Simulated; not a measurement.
**The first electron to leave Si⁴⁺**

Aim: remove one electron from each of the outer sub-shells of Si⁴⁺ ([Ne]) in turn, let the ion relax, and find the cheapest removal. The parent's configuration is the lowest that an earlier search found at this level.

Program: a radial shooting solver on a logarithmic mesh, Libxc functionals. Level of theory: scalar-relativistic Kohn-Sham, PBE, spin-polarised, spherical densities, finite nucleus; open shells are filled with parallel spins first. These are calculated values, not measurements, unless marked.

1 further run of the same task is left out (set aside as unsound or not needed).

### Step 1. What is computed

- element: silicon (Z = 14)
- charge: +4
- electrons: 10
- configuration: [Ne]
- nuclear rms radius: 3.1224 fm

Outer shells as boxes (Hund's rule):

Si⁴⁺
```
[He] core
2s [↑↓]
2p [↑↓][↑↓][↑↓]
```

### Step 2. The parent, Si⁴⁺

From an earlier run at this level the parent has E = -286.056726 hartree and these outer levels (eV):

| level | occupation | energy (eV) |
| --- | --- | --- |
| 1s | 2 | -1841.1 |
| 2s | 2 | -192.38 |
| 2p | 6 | -148.55 |

### Step 3. Remove 2p: [He] 2s2 2p5

Input:

```text
Z 14
configuration [He] 2s2 2p5
relativity scalar-relativistic
functional pbe,pbe
spin polarised
nucleus finite rms 3.1224 fm
c 137.035999084
```

### Step 4. Remove 2s: [He] 2s1 2p6

Changes since step 3:

```diff
@@ -1,3 +1,3 @@
 Z 14
-configuration [He] 2s2 2p5
+configuration [He] 2s1 2p6
 relativity scalar-relativistic
```

### Step 5. Remove 1s: 1s1 2s2 2p6

Changes since step 4:

```diff
@@ -1,3 +1,3 @@
 Z 14
-configuration [He] 2s1 2p6
+configuration 1s1 2s2 2p6
 relativity scalar-relativistic
```

What does the calculation give? Wanted: for each run, case; final configuration; Δ-SCF; −ε of the level emptied.

**Answer**, as computed:

| case | final configuration | Δ-SCF (eV) | −ε of the level emptied (eV) |
| --- | --- | --- | --- |
| remove 2p | [He] 2s2 2p5 | 167.14 | 148.55 |
| remove 2s | [He] 2s1 2p6 | 209.83 | 192.38 |
| remove 1s | 1s1 2s2 2p6 | 1907.7 | 1841.1 |

Removal from 2p costs least (167.14 eV), ahead of 2s (209.83 eV). 2p is also the highest occupied level of the parent. NIST lists 166.77 eV (measured), between the same two configurations. Open shells are spherical and high-spin; term and fine-structure splittings are not resolved.

**Sources of the measured values.**

From NIST: ionisation energy of Si⁴⁺ 166.767 eV.

Time and hardware: 4 timed runs behind this took 0.12 to 0.31 s of wall time each, on one thread (processor not recorded).
